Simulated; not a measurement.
# YAlRh (Pnma): from the first guess to the electronic structure, part 2 of 2

Aim: bring YAlRh (Pnma) to zero pressure, then compute its bands, density of states and charges.

DFT PBE, scalar-relativistic, plane waves, PAW.

## Step 4: A single point with the electronic structure

The input, input.yaml:

```yaml
crystal:
  lattice:
    - [6.8916639015, 0.0, 0.0]
    - [0.0, 4.2217946209, 0.0]
    - [0.0, 0.0, 7.9615307726]
  atoms:
    - { symbol: "Y", position: [0.5350498971, 0.25, 0.8193795741] }
    - { symbol: "Y", position: [0.4649501029, 0.75, 0.1806204259] }
    - { symbol: "Y", position: [0.9649501029, 0.75, 0.3193795741] }
    - { symbol: "Y", position: [0.0350498971, 0.25, 0.6806204259] }
    - { symbol: Al, position: [0.6376770564, 0.25, 0.4388378665] }
    - { symbol: Al, position: [0.3623229436, 0.75, 0.5611621335] }
    - { symbol: Al, position: [0.8623229436, 0.75, 0.9388378665] }
    - { symbol: Al, position: [0.1376770564, 0.25, 0.0611621335] }
    - { symbol: Rh, position: [0.7670188181, 0.25, 0.119508556] }
    - { symbol: Rh, position: [0.2329811819, 0.75, 0.880491444] }
    - { symbol: Rh, position: [0.7329811819, 0.75, 0.619508556] }
    - { symbol: Rh, position: [0.2670188181, 0.25, 0.380491444] }
basis:
  ecutwfc: 420
  ecutrho_ratio: 4
kpoints:
  mp_grid: { grid: [6, 8, 4] }
  band_path:
    path:
      - [[0.0, 0.0, 0.0], [0.5, 0.0, 0.0], [0.5, 0.5, 0.0], [0.0, 0.5, 0.0], [0.0, 0.0, 0.0], [0.0, 0.0, 0.5], [0.5, 0.0, 0.5], [0.5, 0.5, 0.5], [0.0, 0.5, 0.5], [0.0, 0.0, 0.5]]
      - [[0.5, 0.0, 0.0], [0.5, 0.0, 0.5]]
      - [[0.0, 0.5, 0.0], [0.0, 0.5, 0.5]]
      - [[0.5, 0.5, 0.0], [0.5, 0.5, 0.5]]
    npoints: 10
hamiltonian:
  xc: pbe
scf:
  occupations: { method: gaussian, width: 0.05 }
  n_extra_bands: 52
output:
  forces: true
  stress: true
  eigenvalues: true
  populations: true
  dos: { projected: true, de: 0.02, nscf_kmesh: { grid: [9, 12, 6] } }
  bader: false
```

Launch:

```bash
$ dft run input.yaml --threads 4 --pin off --max-ram 10240MiB --backend cpu --events-out ev --progress --plain --runs-dir out
```

The program printed:

```text
Warning: RAYON_NUM_THREADS=4 ignored (pool sized by the plan → 4); use --threads N
scf.n_extra_bands = 52 over 62 filled bands (N_el = 124.0): the run solves 114 bands
Engine: dft, aarch64-unknown-linux-gnu
Pseudopotentials: kind: paw
Pseudopotential: Y, paw, valence charge 11, recommended cutoff 420 eV (normal), Y.paw
Pseudopotential: Al, paw, valence charge 3, recommended cutoff 420 eV (normal), Al.paw
Pseudopotential: Rh, paw, valence charge 17, recommended cutoff 420 eV (normal), Rh.paw
Functional definition: PBE
  parameter kappa = 0.804
  parameter beta = 0.06672455060314922
  exchange = pbe_x(kappa = kappa, mu = beta*pi^2/3)
  correlation = pbe_c(beta = beta)
Crystal: 12 atoms, lattice volume = 231.642 Å³
Basis set: ecut = 420 eV, 4507 PW (Γ), exchange–correlation on 96×60×108 points (8 copies of the dense FFT grid, shifted against one another)
Bands: 114, of which v1, the nominal top of the filled ones, is band 62 counted from 1 (61 counted from 0)
Symmetry: 8 space group operations
Space group: Pnma (ITA 62), of the structure as read, at distance tolerance 6.1e-5 Å
k-points: 60 of 192
Non-local potential: Y, projectors of the file, l = 0: 3, l = 1: 2, l = 2: 2, l = 3: 1
Non-local potential: Al, projectors of the file, l = 0: 2, l = 1: 2, l = 2: 1
Non-local potential: Rh, projectors of the file, l = 0: 3, l = 1: 2, l = 2: 2, l = 3: 1
PAW form: soft (Blöchl's): semilocal exchange-correlation on the pseudo side does not see the compensation charge
PAW one-centre angular grid: Y, 590 points (default); XC on 64 Gauss nodes
PAW one-centre angular grid: Al, 110 points (default); XC on 64 Gauss nodes
PAW one-centre angular grid: Rh, 590 points (default); XC on 64 Gauss nodes
Initial density: superposition of atomic densities (neutral atoms: chi_scale 0, normalization atom), corrected by the library's trained network
Initial wavefunctions: pseudopotential atomic-orbital guess
Functional: x = pbe(κ = 0.804, μ = 0.2195149727645171), c = pbe(β = 0.06672455060314922)
SCF iter   1: F=—  HF=-43167.141759 eV  |F-HF|=—  |Δ(HF+E_count)|=         —  Δρ=2.94e-3  dr2=2.57e-2  ethr=1.77e-3  ⟨swp⟩=5.0  Hψ=26189  notcnv=0  defer=1759
preconditioner: auto → Kerker (q_TF=auto, 2.458 Å⁻¹)  [metal: Δε(μ)=0.017 eV  Ē_g=9.546 eV  σ=0.050 eV  W_gap=0.18  n_scr=60 (ndim 8)  ℏωp=18.9 eV  f_vac=0.000  D(μ)=8.85/eV (n_scr^D=72)]
SCF iter   2: F=—  HF=-43167.141082 eV  |F-HF|=—  |Δ(HF+E_count)|=   6.78e-4  Δρ=1.65e-3  dr2=1.20e-2  ethr=2.07e-5  ⟨swp⟩=1.9  Hψ=8091  notcnv=0  defer=2276
SCF iter   3: F=—  HF=-43167.139087 eV  |F-HF|=—  |Δ(HF+E_count)|=   2.00e-3  Δρ=3.31e-4  dr2=3.53e-4  ethr=9.65e-6  ⟨swp⟩=2.0  Hψ=5958  notcnv=0  defer=2276
SCF iter   4: F=—  HF=-43167.139017 eV  |F-HF|=—  |Δ(HF+E_count)|=   6.96e-5  Δρ=8.87e-5  dr2=3.04e-5  ethr=2.85e-7  ⟨swp⟩=2.0  Hψ=5923  notcnv=0  defer=2276
SCF iter   5: F=—  HF=-43167.139257 eV  |F-HF|=—  |Δ(HF+E_count)|=   2.40e-4  Δρ=2.48e-5  dr2=1.08e-6  ethr=2.45e-8  ⟨swp⟩=2.0  Hψ=5978  notcnv=0  defer=2276
SCF iter   6: F=-43167.139257 eV  HF=-43167.139257 eV  |F-HF|=2.67e-8  |Δ(HF+E_count)|=   1.06e-7  Δρ=1.03e-5  dr2=9.88e-8  ethr=8.06e-11  ⟨swp⟩=13.1  Hψ=42514  notcnv=0
SCF 1 converged in 6 iterations: F = -43167.139257 eV  dr2 = 9.88e-8
NSCF: frozen V_eff on 124 k-points
NSCF: frozen V_eff on 140 k-points
SCF converged after 6 iterations
Free energy (F): -43167.139257 eV
Harris-Foulkes:  -43167.139257 eV  (|F-HF|=2.67e-8)
Internal energy: -43167.127842 eV  (E = F + TS)
E sigma→0 (E₀):  -43167.133550 eV
Entropy (-TS):   -0.011415 eV (-0.951 meV/atom)
Fermi energy:    12.755576 eV
--- Per-component energies (eV) ---
  E_band       = -1185.398940
  E_kinetic    = 3618.569711
  E_local      = -12178.572484  (includes V_loc(G=0)·N_el)
  E_nonlocal   = 1665.088451
  E_hartree    = 4531.584462
  E_xc         = -1745.947669
  E_vxc        = -2034.289553  (∫ρ·V_xc dr)
  E_paw        = -27522.673224  (= ΣΔE_a)
  E_vpaw       = -1319.377763  (= ΣTr[D̂ρ^β])
  E_aug_tail   = 0.003552  (compensation charges beyond the density's cutoff)
  E_ewald      = -11535.180642
  E_smearing   = -0.011415  (= −TS)
  E_closure    = 0.000000  (closes the sum)
  Σ components = -43167.139257   (vs F -43167.139257, Δ=0.00e0)
--- Forces (eV/Å), atoms counted from 1 ---
  atom   1  Y      0.00006144     0.00000000     0.00039014
  atom   2  Y     -0.00006144    -0.00000000    -0.00039014
  atom   3  Y     -0.00006144    -0.00000000     0.00039014
  atom   4  Y      0.00006144     0.00000000    -0.00039014
  atom   5  Al     0.00068857    -0.00000000    -0.00064157
  atom   6  Al    -0.00068857     0.00000000     0.00064157
  atom   7  Al    -0.00068857     0.00000000    -0.00064157
  atom   8  Al     0.00068857    -0.00000000     0.00064157
  atom   9  Rh    -0.00216067     0.00000000     0.00082807
  atom  10  Rh     0.00216067    -0.00000000    -0.00082807
  atom  11  Rh     0.00216067    -0.00000000     0.00082807
  atom  12  Rh    -0.00216067     0.00000000    -0.00082807
  max |Σ_I F_I| component: 1.73e-18 eV/Å
--- Stress (GPa, compression-positive) ---
        0.008769       0.000000       0.000000
        0.000000       0.021814      -0.000000
        0.000000      -0.000000      -0.005801
  P = ⅓ Tr σ = 0.0083 GPa (0.083 kbar)
--- Band table (eV; the first three rows and the last of 60) ---
  k-point 0: bands = ["-65.2530", "-65.2530", "-65.2529", "-65.2529", "-33.1995", "-33.1976", "-33.1971", "-33.1966", "-33.1737", "-33.1715", "-33.1705", "-33.1698", "-33.1697", "-33.1696", "-33.1696", "-33.1696", "-29.5316", "-29.5072", "-29.5055", "-29.4895", "-9.7223", "-9.7137", "-9.6977", "-9.6699", "-9.5754", "-9.5553", "-9.5346", "-9.5183", "-9.4961", "-9.4694", "-9.4231", "-9.4102", "4.8057", "6.1584", "7.6311", "7.7072", "8.4868", "9.2528", "9.2638", "9.3028", "9.5933", "9.6257", "9.8155", "9.8524", "9.9161", "9.9701", "10.0465", "10.0614", "10.2780", "10.3573", "10.4539", "10.5750", "10.6459", "10.6622", "10.7682", "10.9539", "11.0463", "11.1637", "11.9185", "12.1766", "12.6285", "13.0220", "13.0752", "13.5249", "14.2483", "14.3605", "14.4437", "14.5845", "14.6030", "14.6089", "15.0303", "15.5564", "15.6278", "15.9730", "16.1846", "16.2263", "16.3148", "16.9155", "17.1303", "17.1551", "17.3250", "17.5023", "17.7906", "17.9038", "17.9128", "18.6075", "19.0392", "19.1564", "19.2131", "19.4610", "19.6272", "20.3989", "21.3186", "21.4843", "21.5323", "21.9287", "22.0364", "22.2452", "22.4141", "22.4286", "22.7466", "23.0571", "23.0585", "23.2348", "23.3301", "23.9414", "24.3693", "24.5297", "24.5386", "25.0337", "25.1923", "25.6978", "25.7603", "25.9500"]
  k-point 1: bands = ["-65.2530", "-65.2530", "-65.2529", "-65.2529", "-33.1993", "-33.1981", "-33.1969", "-33.1966", "-33.1732", "-33.1712", "-33.1704", "-33.1704", "-33.1700", "-33.1697", "-33.1696", "-33.1696", "-29.5294", "-29.5150", "-29.4989", "-29.4905", "-9.7174", "-9.7111", "-9.6961", "-9.6767", "-9.5730", "-9.5591", "-9.5327", "-9.5219", "-9.4913", "-9.4728", "-9.4217", "-9.4124", "4.9631", "5.8996", "7.6897", "7.7189", "8.5033", "8.9919", "9.3406", "9.4349", "9.6092", "9.6414", "9.6943", "9.8151", "9.8278", "9.9723", "10.0782", "10.0791", "10.0976", "10.4907", "10.5777", "10.5790", "10.6802", "10.6887", "10.7118", "10.8841", "11.0749", "11.5831", "11.8890", "12.2645", "12.6290", "13.1083", "13.1998", "13.6495", "14.0915", "14.2060", "14.3385", "14.4952", "14.5407", "14.6674", "14.8531", "15.2053", "15.4067", "15.6512", "15.9603", "16.5893", "16.7625", "16.8173", "17.2582", "17.3195", "17.3943", "17.6902", "17.6980", "18.2857", "18.2873", "18.4284", "18.6907", "19.2751", "19.2759", "19.8128", "20.1624", "20.2393", "20.8933", "20.9872", "21.0262", "21.2218", "21.8229", "22.1474", "22.2812", "22.6642", "22.9001", "22.9701", "23.0056", "23.3646", "23.7226", "23.8700", "24.3278", "24.6432", "24.8311", "25.2181", "25.3020", "25.3082", "25.6076", "25.7684"]
  k-point 2: bands = ["-65.2530", "-65.2530", "-65.2529", "-65.2529", "-33.1987", "-33.1987", "-33.1966", "-33.1966", "-33.1719", "-33.1719", "-33.1704", "-33.1704", "-33.1702", "-33.1702", "-33.1696", "-33.1696", "-29.5233", "-29.5233", "-29.4936", "-29.4936", "-9.7098", "-9.7098", "-9.6897", "-9.6897", "-9.5667", "-9.5667", "-9.5282", "-9.5282", "-9.4814", "-9.4814", "-9.4175", "-9.4175", "5.3857", "5.3857", "7.7335", "7.7335", "8.6815", "8.6815", "9.4591", "9.4591", "9.5822", "9.5822", "9.7298", "9.7298", "9.8277", "9.8277", "10.0517", "10.0517", "10.3432", "10.3432", "10.4820", "10.4820", "10.7451", "10.7451", "10.9003", "10.9003", "11.3667", "11.3667", "12.2514", "12.2514", "13.1461", "13.1461", "13.2646", "13.2646", "14.0670", "14.0670", "14.2028", "14.2028", "14.5657", "14.5657", "15.0881", "15.0881", "15.1320", "15.1320", "16.2632", "16.2632", "17.1001", "17.1001", "17.2763", "17.2763", "17.8181", "17.8181", "18.0742", "18.0742", "18.3056", "18.3056", "19.0650", "19.0650", "19.6671", "19.6671", "20.3002", "20.3002", "20.4339", "20.4339", "21.0691", "21.0691", "21.8091", "21.8091", "22.0772", "22.0772", "22.9740", "22.9740", "23.4049", "23.4049", "23.9388", "23.9388", "24.2008", "24.2008", "25.2949", "25.2949", "25.4111", "25.4111", "25.7981", "25.7981"]
  k-point 59: bands = ["-65.2529", "-65.2529", "-65.2529", "-65.2529", "-33.1971", "-33.1971", "-33.1971", "-33.1971", "-33.1735", "-33.1735", "-33.1735", "-33.1735", "-33.1700", "-33.1700", "-33.1700", "-33.1700", "-29.5059", "-29.5059", "-29.5059", "-29.5059", "-9.6902", "-9.6902", "-9.6902", "-9.6902", "-9.5627", "-9.5627", "-9.5627", "-9.5627", "-9.4967", "-9.4967", "-9.4967", "-9.4967", "7.0182", "7.0182", "7.0182", "7.0182", "9.0117", "9.0117", "9.0117", "9.0117", "9.9118", "9.9118", "9.9118", "9.9118", "10.3955", "10.3955", "10.3955", "10.3955", "10.7160", "10.7160", "10.7160", "10.7160", "10.8487", "10.8487", "10.8487", "10.8487", "11.1134", "11.1134", "11.1134", "11.1134", "12.2821", "12.2821", "12.2821", "12.2821", "13.7739", "13.7739", "13.7739", "13.7739", "14.4899", "14.4899", "14.4899", "14.4899", "16.0273", "16.0273", "16.0273", "16.0273", "16.9935", "16.9935", "16.9935", "16.9935", "17.8966", "17.8966", "17.8966", "17.8966", "18.8293", "18.8293", "18.8293", "18.8293", "19.9343", "19.9343", "19.9343", "19.9343", "20.8294", "20.8294", "20.8294", "20.8294", "22.4829", "22.4829", "22.4829", "22.4829", "23.2207", "23.2207", "23.2207", "23.2207", "25.1807", "25.1807", "25.1807", "25.1807", "25.4388", "25.4388", "25.4388", "25.4388", "26.2985", "26.2985"]
--- Löwdin populations: 12 sites ---
  site symbol       q [e]
     0      Y     10.5959
     1      Y     10.5959
     2      Y     10.5959
     3      Y     10.5959
     4     Al      3.2268
     5     Al      3.2268
     6     Al      3.2268
     7     Al      3.2268
     8     Rh     17.0491
     9     Rh     17.0491
    10     Rh     17.0491
    11     Rh     17.0491
  spilling = 0.004136 (of n_electrons = 124.000000)
```

Wall time 1.9 min (4 threads of Arm Neoverse V1, shared host); peak memory 2.4 GiB.

Read off: volume 19.304 Å³/atom, pressure 0.01 GPa, no gap.

Levels next to the Fermi level at the named points, in eV from the Fermi level:

```csv
point,filled,empty
Γ,-0.84 -0.58 -0.13,0.27 0.32 0.77
X,-1.81 -0.06 -0.06,0.60 0.60 1.17
S,-0.55 -0.55 -0.55,0.66 0.66 0.66
Y,-0.74 -0.36 -0.36,0.60 0.60 0.72
Z,-1.39 -0.50 -0.50,0.39 0.39 0.51
U,-1.20 -0.15 -0.15,0.28 0.28 0.82
R,-0.47 -0.47 -0.47,1.02 1.02 1.02
T,-0.78 -0.38 -0.38,0.42 0.42 0.76
```

Bands that cross the Fermi level on the path (counted from 0), with the number of crossings: 58: 2, 59: 4, 60: 7, 61: 4, 62: 4, 63: 4.

The density of states, summed over windows 1 eV wide (Fermi level at zero):

```csv
from,to,total,Rh 4d,Y 4d,Al 3p,Al 3s
-7,-6,2.40,0.16,0.22,0.35,1.03
-6,-5,4.23,0.87,0.71,0.52,1.55
-5,-4,0.76,0.19,0.12,0.18,0.13
-4,-3,10.45,5.17,1.37,2.66,0.17
-3,-2,22.46,17.19,2.36,1.77,0.10
-2,-1,11.85,8.32,1.45,0.87,0.26
-1,0,6.46,1.83,1.87,1.84,0.25
0,1,7.42,1.25,3.21,2.00,0.17
1,2,8.86,1.52,5.24,1.15,0.16
2,3,6.26,0.91,3.99,0.66,0.12
3,4,7.36,0.54,5.27,0.55,0.25
4,5,7.64,0.55,4.66,0.78,0.77
5,6,9.28,0.44,4.07,1.64,1.37
```

## Step 5: Summary of results

The summary covers parts 1 to 2. Changes of volume or cell count from the first structure of part 1.

```
                 quantity                                                                      value
              space group                                                              Pnma (No. 62)
        conventional cell  a = 6.892 Å, b = 4.222 Å, c = 7.962 Å, α = 90.00°, β = 90.00°, γ = 90.00°
                   volume                                                             19.304 Å³/atom
                 pressure                                                                   0.01 GPa
                      gap                                                               none (metal)
states at the Fermi level                                                        7.5 per eV per cell
```

What this shows: Over the one relaxation shown the cell moved from 18.92 to 19.30 Å³/atom, a change of +2.0 %, where the pressure is zero within 0.01 GPa. There is no gap at this level of theory; the largest share of the states at the Fermi level is Y 4d (38 % of the projected weight, then Al 3p with 31 %). Measured lattice constant a of YAlRh: 6.8535 Å (powder; “Superconductivity in the intermetallic compound YRhAl”, 2004, arxiv:cond-mat/0406109). This calculation gives 6.892 Å (+0.6 %). The calculation is for 0 K without zero-point motion. A measured lattice constant c of YAlRh is 7.9286 Å (powder; “Superconductivity in the intermetallic compound YRhAl”, 2004, arxiv:cond-mat/0406109); the calculated 7.962 Å misses it by +0.4 %.
